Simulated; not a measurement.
# BF3H5NSi: a spread of methods and bases, part 2 of 2

Gaussian basis; the settings change from run to run. The steps go on from the part before.

## 6. B97/pcseg-2

Set apart from the defaults: multiplicity 3, restricted open-shell orbitals, a grid of angular degree 23, finite nuclei, a point charge of 0.50 e beside it.

File in.yaml:

```yaml
crystal:
  periodic: [false, false, false]
  atoms:
    - {symbol: F, position_ang: [-1.587373, -1.500868, 0.055003]}
    - {symbol: B, position_ang: [-0.221757, -1.445079, -0.019553]}
    - {symbol: F, position_ang: [0.392666, -1.381104, 1.212221]}
    - {symbol: F, position_ang: [0.333096, -2.365582, -0.863177]}
    - {symbol: N, position_ang: [0.099678, 0.046373, -0.711436]}
    - {symbol: Si, position_ang: [0.159359, 1.356711, 0.535825]}
    - {symbol: H, position_ang: [-0.619106, 0.208456, -1.412318]}
    - {symbol: H, position_ang: [0.982064, -0.036738, -1.210853]}
    - {symbol: H, position_ang: [1.466582, 1.249273, 1.208755]}
    - {symbol: H, position_ang: [0.059517, 2.642234, -0.199499]}
    - {symbol: H, position_ang: [-0.999326, 1.169222, 1.425433]}
basis:
  gaussian: {orbitals: pcseg-2, final_grid: {core_spheres: 8, valence_spheres: 7, degree: 23}, nuclear_model: gaussian, point_charges: [{charge: 0.50, position_ang: [5.322, 0.979, -0.684]}]}
magnetization: {spin_polarized: false, initial_magnetization: 2}
hamiltonian: {xc: {name: B97}}
output: {forces: true}
```

On the command line:

```
$ dft run in.yaml --threads 4 --pin off --events-out ev --progress --plain --max-ram 10444MiB
```

What it wrote, shortened:

```text
Functional definition: B97
  name "B97"
  cite "Becke, J. Chem. Phys. 107, 8554 (1997) doi:10.1063/1.475007"
[...]
      + integral(e_c_pw_opposite_spin*poly(b97_u_opposite, cos0, cos1, cos2))
1338 factors; their error is unknown
[...]
mean field -18274.84480946 eV, -671.5881596131 hartree, gradient 6.3e-6 eV, S^2 2.000000; 10 other end points of the search recorded, 0 dependent functions left out
[...]
reference -18274.84487096 eV, -671.5881618731 hartree; 30, 28 occupied and 224, 226 virtual orbitals, 1338 factors
Total energy: -18274.84487096 eV, -671.5881618731 hartree
Atom 0 at    -1.587373    -1.500868     0.055003 Å, force     0.150047     0.199660    -0.210370 eV/Å
Atom 1 at    -0.221757    -1.445079    -0.019553 Å, force    -0.496318    -1.810131     1.271980 eV/Å
Atom 2 at     0.392666    -1.381104     1.212221 Å, force     0.045550     0.077567    -0.207602 eV/Å
Atom 3 at     0.333096    -2.365582    -0.863177 Å, force     0.052923     0.371154    -0.135049 eV/Å
Atom 4 at     0.099678     0.046373    -0.711436 Å, force    -0.434976     0.848274    -0.774532 eV/Å
Atom 5 at     0.159359     1.356711     0.535825 Å, force     1.403677    -0.075288     2.076018 eV/Å
Atom 6 at    -0.619106     0.208456    -1.412318 Å, force    -0.572354    -0.026828    -0.441397 eV/Å
Atom 7 at     0.982064    -0.036738    -1.210853 Å, force     1.073932    -0.204495    -0.381700 eV/Å
Atom 8 at     1.466582     1.249273     1.208755 Å, force     0.106117    -0.118099    -0.342169 eV/Å
Atom 9 at     0.059517     2.642234    -0.199499 Å, force    -0.509688     0.718761    -0.757025 eV/Å
Atom 10 at    -0.999326     1.169222     1.425433 Å, force    -0.793797     0.037547    -0.111451 eV/Å
Dipole moment:    -0.285476     0.578381    -0.275916 e Å
```

It took 21 s on 4 threads of Intel Xeon 6975P-C, shared host; peak memory 1.1 GiB.

Largest force 2.507 eV/Å, dipole 3.37 D.

## 7. CAM-B3LYP/def2-TZVP

This run has a point charge of 0.50 e beside it, high accuracy.

Changes to in.yaml since step 6:

```diff
@@ -15,5 +15,5 @@
 basis:
-  gaussian: {orbitals: pcseg-2, final_grid: {core_spheres: 8, valence_spheres: 7, degree: 23}, nuclear_model: gaussian, point_charges: [{charge: 0.50, position_ang: [5.322, 0.979, -0.684]}]}
-magnetization: {spin_polarized: false, initial_magnetization: 2}
-hamiltonian: {xc: {name: B97}}
+  gaussian: {orbitals: def2-TZVP, point_charges: [{charge: 0.50, position_ang: [5.907, -0.672, 0.664]}]}
+hamiltonian: {xc: {name: CAM-B3LYP}}
+accuracy: high
 output: {forces: true}
```

Launched as before.

What it wrote, shortened:

```text
Functional definition: CAM-B3LYP
  name "CAM-B3LYP"
  cite "Yanai, Tew & Handy, Chem. Phys. Lett. 393, 51 (2004) doi:10.1016/j.cplett.2004.06.011"
  cite "Iikura, Tsuneda, Yanai & Hirao, J. Chem. Phys. 115, 3540 (2001) doi:10.1063/1.1383587"
  cite "Becke, Phys. Rev. A 38, 3098 (1988) doi:10.1103/PhysRevA.38.3098"
  cite "Lee, Yang & Parr, Phys. Rev. B 37, 785 (1988) doi:10.1103/PhysRevB.37.785"
  cite "Vosko, Wilk & Nusair, Can. J. Phys. 58, 1200 (1980) doi:10.1139/p80-159"
[...]
  # Exact exchange under (alpha + beta erf(omega r))/r, Becke's under what is left of 1/r.
[...]
4021 factors; integrals over basis functions are off by at most 7.4e-9 eV
556 factors; integrals over basis functions are off by at most 2.3e-9 eV
[...]
mean field -18284.43895489 eV, -671.9407379544 hartree, gradient 4.7e-8 eV, S^2 0.000000; 0 other end points of the search recorded, 0 dependent functions left out
[...]
Atom 1 at    -0.221757    -1.445079    -0.019553 Å, force    -0.232017    -0.011507    -0.084250 eV/Å
Atom 2 at     0.392666    -1.381104     1.212221 Å, force     0.100820    -0.012147     0.044959 eV/Å
Atom 3 at     0.333096    -2.365582    -0.863177 Å, force     0.080547    -0.011608     0.008801 eV/Å
Atom 4 at     0.099678     0.046373    -0.711436 Å, force     0.077197     0.033324     0.070576 eV/Å
Atom 5 at     0.159359     1.356711     0.535825 Å, force    -0.184386     0.178111     0.047115 eV/Å
Atom 6 at    -0.619106     0.208456    -1.412318 Å, force    -0.026341    -0.008537    -0.015047 eV/Å
Atom 7 at     0.982064    -0.036738    -1.210853 Å, force    -0.053860    -0.006980    -0.034706 eV/Å
Atom 8 at     1.466582     1.249273     1.208755 Å, force    -0.081994    -0.003688    -0.068251 eV/Å
Atom 9 at     0.059517     2.642234    -0.199499 Å, force     0.050072    -0.136981     0.076561 eV/Å
Atom 10 at    -0.999326     1.169222     1.425433 Å, force     0.152067     0.011872    -0.076025 eV/Å
Dipole moment:     0.151889     1.128229    -0.428453 e Å
```

Wall time 11 s (4 threads of Intel Xeon 6975P-C, shared host); peak memory 1.7 GiB.

Largest force 0.261 eV/Å, dipole 5.84 D.

## 8. RPBE/STO-3G

Changes to in.yaml since step 7:

```diff
@@ -15,5 +15,4 @@
 basis:
-  gaussian: {orbitals: def2-TZVP, point_charges: [{charge: 0.50, position_ang: [5.907, -0.672, 0.664]}]}
-hamiltonian: {xc: {name: CAM-B3LYP}}
-accuracy: high
+  gaussian: {orbitals: STO-3G}
+hamiltonian: {xc: {name: RPBE}}
 output: {forces: true}
```

The command is unchanged.

What it wrote, shortened:

```text
Functional definition: RPBE
  name "RPBE"
  cite "Hammer, Hansen & Nørskov, Phys. Rev. B 59, 7413 (1999) doi:10.1103/PhysRevB.59.7413"
  cite "Perdew, Burke & Ernzerhof, Phys. Rev. Lett. 77, 3865 (1996) doi:10.1103/PhysRevLett.77.3865"
[...]
523 factors; integrals over basis functions are off by at most 6.8e-5 eV
[...]
mean field -18041.38250269 eV, -663.0085780857 hartree, gradient 4.7e-5 eV, S^2 0.000000; 0 other end points of the search recorded, 0 dependent functions left out
[...]
reference -18041.38252294 eV, -663.0085788298 hartree; 29, 29 occupied and 10, 10 virtual orbitals, 523 factors
Total energy: -18041.38252294 eV, -663.0085788298 hartree
Atom 0 at    -1.587373    -1.500868     0.055003 Å, force    -1.346350     0.069905    -0.028636 eV/Å
Atom 1 at    -0.221757    -1.445079    -0.019553 Å, force    -0.492920    -2.205072     1.063046 eV/Å
Atom 2 at     0.392666    -1.381104     1.212221 Å, force     0.618587     0.449205     1.097197 eV/Å
Atom 3 at     0.333096    -2.365582    -0.863177 Å, force     0.619482    -0.765906    -0.966546 eV/Å
Atom 4 at     0.099678     0.046373    -0.711436 Å, force     0.125936     1.491566     1.078109 eV/Å
Atom 5 at     0.159359     1.356711     0.535825 Å, force     0.123941     0.665609     0.639943 eV/Å
Atom 6 at    -0.619106     0.208456    -1.412318 Å, force    -1.366750     0.493915    -1.579267 eV/Å
Atom 7 at     0.982064    -0.036738    -1.210853 Å, force     1.746075    -0.019333    -1.214633 eV/Å
Atom 8 at     1.466582     1.249273     1.208755 Å, force    -0.398753     0.099972    -0.162699 eV/Å
Atom 9 at     0.059517     2.642234    -0.199499 Å, force     0.037321    -0.403324     0.310300 eV/Å
Atom 10 at    -0.999326     1.169222     1.425433 Å, force     0.333434     0.123462    -0.236814 eV/Å
Dipole moment:     0.219742     1.057416    -0.370289 e Å
```

Run time: 0.4 s. Hardware: 4 threads of Intel Xeon 6975P-C, shared host.

Largest force 2.497 eV/Å, dipole 5.48 D.

## 9. PBE0/cc-pVDZ

Set apart from the defaults: unrestricted orbitals, D4 dispersion, high accuracy.

Changes to in.yaml since step 8:

```diff
@@ -15,4 +15,5 @@
 basis:
-  gaussian: {orbitals: STO-3G}
-hamiltonian: {xc: {name: RPBE}}
-output: {forces: true}
+  gaussian: {orbitals: cc-pVDZ}
+magnetization: {spin_polarized: true, initial_magnetization: 0}
+hamiltonian: {xc: {name: PBE0}, dispersion: d4}
+accuracy: high
```

Same command.

What it wrote:

```text
Functional definition: PBE0
  name "PBE0"
  cite "Adamo & Barone, J. Chem. Phys. 110, 6158 (1999) doi:10.1063/1.478522"
  cite "Perdew, Burke & Ernzerhof, Phys. Rev. Lett. 77, 3865 (1996) doi:10.1103/PhysRevLett.77.3865"
  parent pbe
  parameter a = 0.25
  parameter kappa = 0.804
  parameter beta = 0.06672455060314922
  exchange = (1 - a)*pbe_x(kappa = kappa, mu = beta*pi^2/3) + a*exact_x
  correlation = pbe_c(beta = beta)
2670 factors; integrals over basis functions are off by at most 3.5e-9 eV
mean field evaluation 1: about -18263.4171 eV, gradient 3.8e1 eV
mean field evaluation 2: about -18261.2232 eV, gradient 4.6e1 eV
mean field evaluation 4: about -18268.2105 eV, gradient 9.4e-1 eV
mean field evaluation 8: about -18268.4509 eV, gradient 9.1e-2 eV
mean field evaluation 16: about -18268.4510 eV, gradient 1.2e-5 eV
mean field -18268.45097540 eV, -671.3531905451 hartree, gradient 6.1e-8 eV, S^2 0.000000; 0 other end points of the search recorded, 0 dependent functions left out
reference -18268.45097821 eV, -671.3531906483 hartree; 29, 29 occupied and 84, 84 virtual orbitals, 2670 factors
Total energy: -18268.63547573 eV, -671.3599708073 hartree
```

Wall time 3.3 s (4 threads of Intel Xeon 6975P-C, shared host); peak memory 0.77 GiB.

⟨S²⟩ 0.000.

## 10. SPW92/x2c-TZVPPall

Changes to in.yaml since step 9:

```diff
@@ -15,5 +15,3 @@
 basis:
-  gaussian: {orbitals: cc-pVDZ}
-magnetization: {spin_polarized: true, initial_magnetization: 0}
-hamiltonian: {xc: {name: PBE0}, dispersion: d4}
-accuracy: high
+  gaussian: {orbitals: x2c-TZVPPall}
+hamiltonian: {xc: {name: SPW92}}
```

Launched as before.

What it wrote:

```text
Functional definition: SPW92
  name "SPW92"
  cite "Dirac, Proc. Camb. Phil. Soc. 26, 376 (1930) doi:10.1017/S0305004100016108"
  cite "Slater, Phys. Rev. 81, 385 (1951) doi:10.1103/PhysRev.81.385"
  cite "Perdew & Wang, Phys. Rev. B 45, 13244 (1992) doi:10.1103/PhysRevB.45.13244"
  exchange = slater_x
  correlation = pw_c
1390 factors; their error is unknown
mean field evaluation 1: about -18197.8819 eV, gradient 7.7e1 eV
mean field evaluation 2: about -18176.4702 eV, gradient 1.3e2 eV
mean field evaluation 4: about -18207.5381 eV, gradient 4.5e0 eV
mean field evaluation 8: about -18207.5804 eV, gradient 2.5e-1 eV
mean field evaluation 16: about -18207.5609 eV, gradient 2.1e-4 eV
mean field -18207.56088105 eV, -669.1155208505 hartree, gradient 7.1e-5 eV, S^2 0.000000; 0 other end points of the search recorded, 0 dependent functions left out
reference -18207.56092586 eV, -669.1155224973 hartree; 29, 29 occupied and 238, 238 virtual orbitals, 1390 factors
Total energy: -18207.56092586 eV, -669.1155224973 hartree
Relativity: scalar
```

It took 0.95 s on 4 threads of Intel Xeon 6975P-C, shared host.

## 11. The runs in one table

| level | charge | multiplicity | geometry | functions | energy (eV) | time |
| --- | --- | --- | --- | --- | --- | --- |
| RPA/def2-SVP | 0 | 1 | shaken, point charge | 113 | -18235.694 | 0.5 s |
| revPBE0/6-31++G** | 0 | 1 | shaken | 148 | -18274.224 | 0.65 s |
| r2SCAN0/ANO-RCC-VTZP | 0 | 3 | relaxed, point charge | 254 | -18297.979 | 50 s |
| HSE06/def2-mTZVPP | 0 | 3 | relaxed | 167 | -18264.677 | 7 s |
| B97/pcseg-2 | 0 | 3 | relaxed, point charge | 254 | -18274.845 | 21 s |
| CAM-B3LYP/def2-TZVP | 0 | 1 | relaxed, point charge | 222 | -18284.439 | 11 s |
| RPBE/STO-3G | 0 | 1 | relaxed | 39 | -18041.383 | 0.4 s |
| PBE0/cc-pVDZ | 0 | 1 | relaxed | 113 | -18268.635 | 3.3 s |
| SPW92/x2c-TZVPPall | 0 | 1 | relaxed | 267 | -18207.561 | 0.95 s |

## 12. Summary of results

This closing draws on all 2 parts.

| quantity | value |
| --- | --- |
| runs | 9 |
| quickest | RPBE/STO-3G, 0.4 s |
| slowest | r2SCAN0/ANO-RCC-VTZP, 50 s |
| spread of total energies, same state and geometry | 227.3 eV |

**Reading.** r2SCAN0/ANO-RCC-VTZP took 124 times as long as RPBE/STO-3G. The jobs differ in tasks and options as well as level. The totals spread over 227 eV; they can't be compared across methods or bases. Some of these runs are scalar-relativistic and others not, which shifts the totals of all-electron atoms past neon by several eV an atom and more; core potentials, where a basis has them, take the core out of the total altogether. At the PBE0-D4/def2-TZVP geometry and in the same state, the sound runs without point charges leave forces up to 2.50 eV/Å (RPBE/STO-3G), against 13.3 eV/Å where the atoms were moved.
